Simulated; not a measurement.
# CH₉GeNSi: single points with varied inputs, part 2 of 2

Gaussian basis; the settings change from run to run. Earlier steps stand in the parts before.

## 7. CAM-B3LYP/cc-pVTZ-DK

This run has charge +1, multiplicity 2, restricted open-shell orbitals, a grid of angular degree 11, D3(BJ) with three-body dispersion.

in.yaml

```yaml
crystal:
  periodic: [false, false, false]
  atoms:
    - {symbol: C, position_ang: [0.556902, 2.050464, -0.850962]}
    - {symbol: Si, position_ang: [-0.402855, 0.452206, -0.765527]}
    - {symbol: N, position_ang: [0.426285, -0.738571, 0.162156]}
    - {symbol: Ge, position_ang: [-0.303306, -1.920155, 1.365190]}
    - {symbol: H, position_ang: [0.015165, 2.792470, -1.443892]}
    - {symbol: H, position_ang: [0.724578, 2.459948, 0.147604]}
    - {symbol: H, position_ang: [1.530813, 1.896107, -1.323698]}
    - {symbol: H, position_ang: [-0.674546, 0.007071, -2.166421]}
    - {symbol: H, position_ang: [-1.716230, 0.651349, -0.092900]}
    - {symbol: H, position_ang: [1.363858, -0.977064, -0.127395]}
    - {symbol: H, position_ang: [-1.509118, -1.222891, 2.008439]}
    - {symbol: H, position_ang: [0.770125, -2.256821, 2.415427]}
    - {symbol: H, position_ang: [-0.761371, -3.228814, 0.686880]}
basis:
  gaussian: {orbitals: cc-pVTZ-DK, final_grid: {core_spheres: 5, valence_spheres: 4, degree: 11}}
total_charge: 1
magnetization: {spin_polarized: false, initial_magnetization: 1}
hamiltonian: {xc: {name: CAM-B3LYP}, dispersion: d3bjatm}
```

Started as:

```bash
$ dft run in.yaml --threads 4 --pin off --events-out ev --progress --plain --max-ram 10444MiB
```

What it wrote, cut to the lines that bear on the results:

```text
Functional definition: CAM-B3LYP
  name "CAM-B3LYP"
  cite "Yanai, Tew & Handy, Chem. Phys. Lett. 393, 51 (2004) doi:10.1016/j.cplett.2004.06.011"
  cite "Iikura, Tsuneda, Yanai & Hirao, J. Chem. Phys. 115, 3540 (2001) doi:10.1063/1.1383587"
  cite "Becke, Phys. Rev. A 38, 3098 (1988) doi:10.1103/PhysRevA.38.3098"
  cite "Lee, Yang & Parr, Phys. Rev. B 37, 785 (1988) doi:10.1103/PhysRevB.37.785"
  cite "Vosko, Wilk & Nusair, Can. J. Phys. 58, 1200 (1980) doi:10.1139/p80-159"
[...]
  # Exact exchange under (alpha + beta erf(omega r))/r, Becke's under what is left of 1/r.
[...]
1579 factors; their error is unknown
410 factors; integrals over basis functions are off by at most 9.6e-6 eV
[...]
mean field -67676.62768224 eV, -2487.0701944563 hartree, gradient 4.3e-5 eV, S^2 0.750000; 2 other end points of the search recorded, 0 dependent functions left out
reference -67676.62780498 eV, -2487.0701989671 hartree; 34, 33 occupied and 229, 230 virtual orbitals, 1579 factors
Total energy: -67676.85884752 eV, -2487.0786896238 hartree
Relativity: scalar
```

Run time: 9.5 s. Hardware: 4 threads of Arm Neoverse V2, shared host; peak memory 0.97 GiB.

## 8. MP2/aug-cc-pVTZ

This run has charge +1, multiplicity 2, restricted open-shell orbitals.

Edit in.yaml of step 7 so:

```diff
@@ -17,5 +17,7 @@
 basis:
-  gaussian: {orbitals: cc-pVTZ-DK, final_grid: {core_spheres: 5, valence_spheres: 4, degree: 11}}
+  gaussian: {orbitals: aug-cc-pVTZ}
 total_charge: 1
 magnetization: {spin_polarized: false, initial_magnetization: 1}
-hamiltonian: {xc: {name: CAM-B3LYP}, dispersion: d3bjatm}
+hamiltonian: {xc: {name: HF}}
+correlation: {method: mp2}
+output: {forces: true}
```

The command is unchanged.

What it wrote, cut to the lines that bear on the results:

```text
Functional definition: HF
  name "HF"
  cite "Fock, Z. Phys. 61, 126 (1930) doi:10.1007/BF01340294"
  parent pbe
[...]
2289 factors; integrals over basis functions are off by at most 1.1e-3 eV
[...]
mean field -66985.89710501 eV, -2461.6863139374 hartree, gradient 3.1e-6 eV, S^2 0.750000; 3 other end points of the search recorded, 0 dependent functions left out
16 core orbitals not correlated: weight in the atoms' cores, before any rotation towards them, 1.000 or more for the frozen orbitals, at most 0.000 for the correlated occupied ones
reference -66985.89710501 eV, -2461.6863139374 hartree; 18, 17 occupied and 374, 375 virtual orbitals, 2289 factors
second order -18.92504383 eV of doubles, -0.09497807 eV of singles
[...]
Total energy: -67004.91712691 eV, -2462.3852868499 hartree
Atom 0 at     0.556902     2.050464    -0.850962 Å, force     0.599159    -0.136157     0.352011 eV/Å
[...]
Atom 3 at    -0.303306    -1.920155     1.365190 Å, force    -1.295886    -1.849808     2.682576 eV/Å
Atom 4 at     0.015165     2.792470    -1.443892 Å, force    -0.124590    -0.252914     0.063317 eV/Å
Atom 5 at     0.724578     2.459948     0.147604 Å, force    -0.024347     0.023128    -0.113676 eV/Å
Atom 6 at     1.530813     1.896107    -1.323698 Å, force    -0.086055     0.042083     0.028110 eV/Å
Atom 7 at    -0.674546     0.007071    -2.166421 Å, force     0.378477    -0.578759     0.406565 eV/Å
Atom 8 at    -1.716230     0.651349    -0.092900 Å, force     0.353798    -0.316566     0.068670 eV/Å
Atom 9 at     1.363858    -0.977064    -0.127395 Å, force     0.640988     0.048084    -0.079425 eV/Å
Atom 10 at    -1.509118    -1.222891     2.008439 Å, force     0.500001    -0.009554    -0.432016 eV/Å
Atom 11 at     0.770125    -2.256821     2.415427 Å, force    -0.177621     0.331614    -0.594222 eV/Å
Atom 12 at    -0.761371    -3.228814     0.686880 Å, force     0.365594     0.711041    -0.268957 eV/Å
Dipole moment:     0.379718     0.076862    -0.266601 e Å
```

It took 1.8 min on 4 threads of Arm Neoverse V2, shared host; peak memory 2.7 GiB.

Largest force 4.361 eV/Å.

## 9. LC-wPBE/cc-pVTZ

Options: coordinates scaled by 1.05.

in.yaml

```yaml
crystal:
  periodic: [false, false, false]
  atoms:
    - {symbol: C, position_ang: [0.584747, 2.152987, -0.893510]}
    - {symbol: Si, position_ang: [-0.422997, 0.474816, -0.803804]}
    - {symbol: N, position_ang: [0.447600, -0.775499, 0.170264]}
    - {symbol: Ge, position_ang: [-0.318472, -2.016163, 1.433450]}
    - {symbol: H, position_ang: [0.015924, 2.932094, -1.516086]}
    - {symbol: H, position_ang: [0.760807, 2.582946, 0.154984]}
    - {symbol: H, position_ang: [1.607354, 1.990912, -1.389883]}
    - {symbol: H, position_ang: [-0.708274, 0.007424, -2.274742]}
    - {symbol: H, position_ang: [-1.802041, 0.683916, -0.097545]}
    - {symbol: H, position_ang: [1.432051, -1.025917, -0.133765]}
    - {symbol: H, position_ang: [-1.584574, -1.284035, 2.108861]}
    - {symbol: H, position_ang: [0.808631, -2.369662, 2.536198]}
    - {symbol: H, position_ang: [-0.799439, -3.390255, 0.721224]}
basis:
  gaussian: {orbitals: cc-pVTZ}
hamiltonian: {xc: {name: LC-wPBE}}
output: {forces: true}
```

Same command.

What it wrote, cut to the lines that bear on the results:

```text
Functional definition: LC-wPBE
  name "LC-wPBE"
  cite "Vydrov & Scuseria, J. Chem. Phys. 125, 234109 (2006) doi:10.1063/1.2409292"
  cite "Heyd & Scuseria, J. Chem. Phys. 120, 7274 (2004) doi:10.1063/1.1668634"
  cite "Ernzerhof & Perdew, J. Chem. Phys. 109, 3313 (1998) doi:10.1063/1.476928"
  cite "Perdew, Burke & Ernzerhof, Phys. Rev. Lett. 77, 3865 (1996) doi:10.1103/PhysRevLett.77.3865"
  parent pbe
[...]
1511 factors; their error is unknown
500 factors; integrals over basis functions are off by at most 2.5e-5 eV
[...]
mean field -67060.92081108 eV, -2464.4433842823 hartree, gradient 6.2e-5 eV, S^2 0.000000; 0 other end points of the search recorded, 0 dependent functions left out
[...]
reference -67060.92081108 eV, -2464.4433842826 hartree; 34, 34 occupied and 229, 229 virtual orbitals, 1511 factors
Total energy: -67060.92081108 eV, -2464.4433842826 hartree
[...]
Atom 3 at    -0.318472    -2.016163     1.433450 Å, force     0.271323     0.512377    -0.487490 eV/Å
Atom 4 at     0.015924     2.932094    -1.516086 Å, force     0.813185    -1.180449     0.923292 eV/Å
Atom 5 at     0.760807     2.582946     0.154984 Å, force    -0.273001    -0.657897    -1.554847 eV/Å
Atom 6 at     1.607354     1.990912    -1.389883 Å, force    -1.522173     0.214688     0.737712 eV/Å
Atom 7 at    -0.708274     0.007424    -2.274742 Å, force     0.251863     0.352572     1.154242 eV/Å
Atom 8 at    -1.802041     0.683916    -0.097545 Å, force     1.106416    -0.161778    -0.539518 eV/Å
Atom 9 at     1.432051    -1.025917    -0.133765 Å, force    -1.941372     0.473007     0.566666 eV/Å
Atom 10 at    -1.584574    -1.284035     2.108861 Å, force     1.080378    -0.601982    -0.583972 eV/Å
Atom 11 at     0.808631    -2.369662     2.536198 Å, force    -0.935422     0.324078    -0.947108 eV/Å
Atom 12 at    -0.799439    -3.390255     0.721224 Å, force     0.411994     1.165742     0.572337 eV/Å
Dipole moment:     0.182767    -0.020730     0.028694 e Å
```

Wall time 3.5 s (4 threads of Arm Neoverse V2, shared host); peak memory 0.57 GiB.

Largest force 2.077 eV/Å, dipole 0.89 D.

## 10. B3LYP5/def2-mTZVP

This run has charge +1, multiplicity 2, finite nuclei, high accuracy.

in.yaml

```yaml
crystal:
  periodic: [false, false, false]
  atoms:
    - {symbol: C, position_ang: [0.556902, 2.050464, -0.850962]}
    - {symbol: Si, position_ang: [-0.402855, 0.452206, -0.765527]}
    - {symbol: N, position_ang: [0.426285, -0.738571, 0.162156]}
    - {symbol: Ge, position_ang: [-0.303306, -1.920155, 1.365190]}
    - {symbol: H, position_ang: [0.015165, 2.792470, -1.443892]}
    - {symbol: H, position_ang: [0.724578, 2.459948, 0.147604]}
    - {symbol: H, position_ang: [1.530813, 1.896107, -1.323698]}
    - {symbol: H, position_ang: [-0.674546, 0.007071, -2.166421]}
    - {symbol: H, position_ang: [-1.716230, 0.651349, -0.092900]}
    - {symbol: H, position_ang: [1.363858, -0.977064, -0.127395]}
    - {symbol: H, position_ang: [-1.509118, -1.222891, 2.008439]}
    - {symbol: H, position_ang: [0.770125, -2.256821, 2.415427]}
    - {symbol: H, position_ang: [-0.761371, -3.228814, 0.686880]}
basis:
  gaussian: {orbitals: def2-mTZVP, nuclear_model: gaussian}
total_charge: 1
magnetization: {spin_polarized: true, initial_magnetization: 1}
hamiltonian: {xc: {name: B3LYP5}}
accuracy: high
output: {forces: true}
```

Same command.

What it wrote, cut to the lines that bear on the results:

```text
Functional definition: B3LYP5
  name "B3LYP5"
  cite "Stephens, Devlin, Chabalowski & Frisch, J. Phys. Chem. 98, 11623 (1994) doi:10.1021/j100096a001"
  cite "Becke, Phys. Rev. A 38, 3098 (1988) doi:10.1103/PhysRevA.38.3098"
  cite "Lee, Yang & Parr, Phys. Rev. B 37, 785 (1988) doi:10.1103/PhysRevB.37.785"
  cite "Vosko, Wilk & Nusair, Can. J. Phys. 58, 1200 (1980) doi:10.1139/p80-159"
[...]
2559 factors; integrals over basis functions are off by at most 1.6e-8 eV
[...]
mean field -67057.07589530 eV, -2464.3020862339 hartree, gradient 2.6e-8 eV, S^2 0.757885; 0 other end points of the search recorded, 0 dependent functions left out
[...]
reference -67057.07594763 eV, -2464.3020881568 hartree; 34, 33 occupied and 89, 90 virtual orbitals, 2559 factors
Total energy: -67057.07594763 eV, -2464.3020881568 hartree
[...]
Atom 3 at    -0.303306    -1.920155     1.365190 Å, force    -0.952135    -1.170362     2.275865 eV/Å
Atom 4 at     0.015165     2.792470    -1.443892 Å, force    -0.142552    -0.183142     0.013666 eV/Å
Atom 5 at     0.724578     2.459948     0.147604 Å, force    -0.059327    -0.019292    -0.029053 eV/Å
Atom 6 at     1.530813     1.896107    -1.323698 Å, force    -0.031045     0.071566    -0.002070 eV/Å
Atom 7 at    -0.674546     0.007071    -2.166421 Å, force     0.341792    -0.444872     0.062583 eV/Å
Atom 8 at    -1.716230     0.651349    -0.092900 Å, force     0.272031    -0.237753    -0.037056 eV/Å
Atom 9 at     1.363858    -0.977064    -0.127395 Å, force     0.692569    -0.029030    -0.096479 eV/Å
Atom 10 at    -1.509118    -1.222891     2.008439 Å, force     0.091038     0.079104    -0.217900 eV/Å
Atom 11 at     0.770125    -2.256821     2.415427 Å, force     0.117836     0.096982    -0.243897 eV/Å
Atom 12 at    -0.761371    -3.228814     0.686880 Å, force     0.162799     0.141302    -0.397538 eV/Å
Dipole moment:     0.335492     0.151392    -0.363393 e Å
```

Wall time 9 s (4 threads of Arm Neoverse V2, shared host); peak memory 0.83 GiB.

Largest force 2.932 eV/Å, ⟨S²⟩ 0.758.

## 11. The runs in one table

| level | charge | multiplicity | geometry | functions | energy (eV) | time |
| --- | --- | --- | --- | --- | --- | --- |
| RPA/aug-pcseg-2 | 0 | 1 | scaled | 408 | -67017.060 | 18 s |
| B2GP-PLYP/def2-SVP | 0 | 3 | relaxed | 123 | -67030.385 | 32 s |
| B3LYP5/def2-SVPD | 0 | 1 | relaxed | 174 | -67054.122 | 11 s |
| PBE0-DH/def2-TZVPD | 1 | 2 | shaken | 252 | -67043.921 | 33 s |
| LC-wPBE/6-31G | 0 | 1 | shaken | 78 | -67046.485 | 1.1 s |
| CAM-B3LYP/cc-pVTZ-DK | 1 | 2 | relaxed | 263 | -67676.859 | 9.5 s |
| MP2/aug-cc-pVTZ | 1 | 2 | relaxed | 408 | -67004.917 | 1.8 min |
| LC-wPBE/cc-pVTZ | 0 | 1 | scaled | 263 | -67060.921 | 3.5 s |
| B3LYP5/def2-mTZVP | 1 | 2 | relaxed | 123 | -67057.076 | 9 s |

## 12. Outcome

What follows sums up all 2 parts.

```
quantity                     value
    runs                         9
quickest      LC-wPBE/6-31G, 1.1 s
 slowest  MP2/aug-cc-pVTZ, 1.8 min
```

The runs differ in state or geometry as well as level, so their energies can't be set against each other. MP2/aug-cc-pVTZ took 102 times as long as LC-wPBE/6-31G. The jobs differ in tasks and options as well as level. At the PBE0-D4/def2-TZVP geometry and in the same state, runs without warnings or point charges leave forces up to 0.60 eV/Å (B3LYP5/def2-SVPD), against 5.0 eV/Å where the atoms were moved.
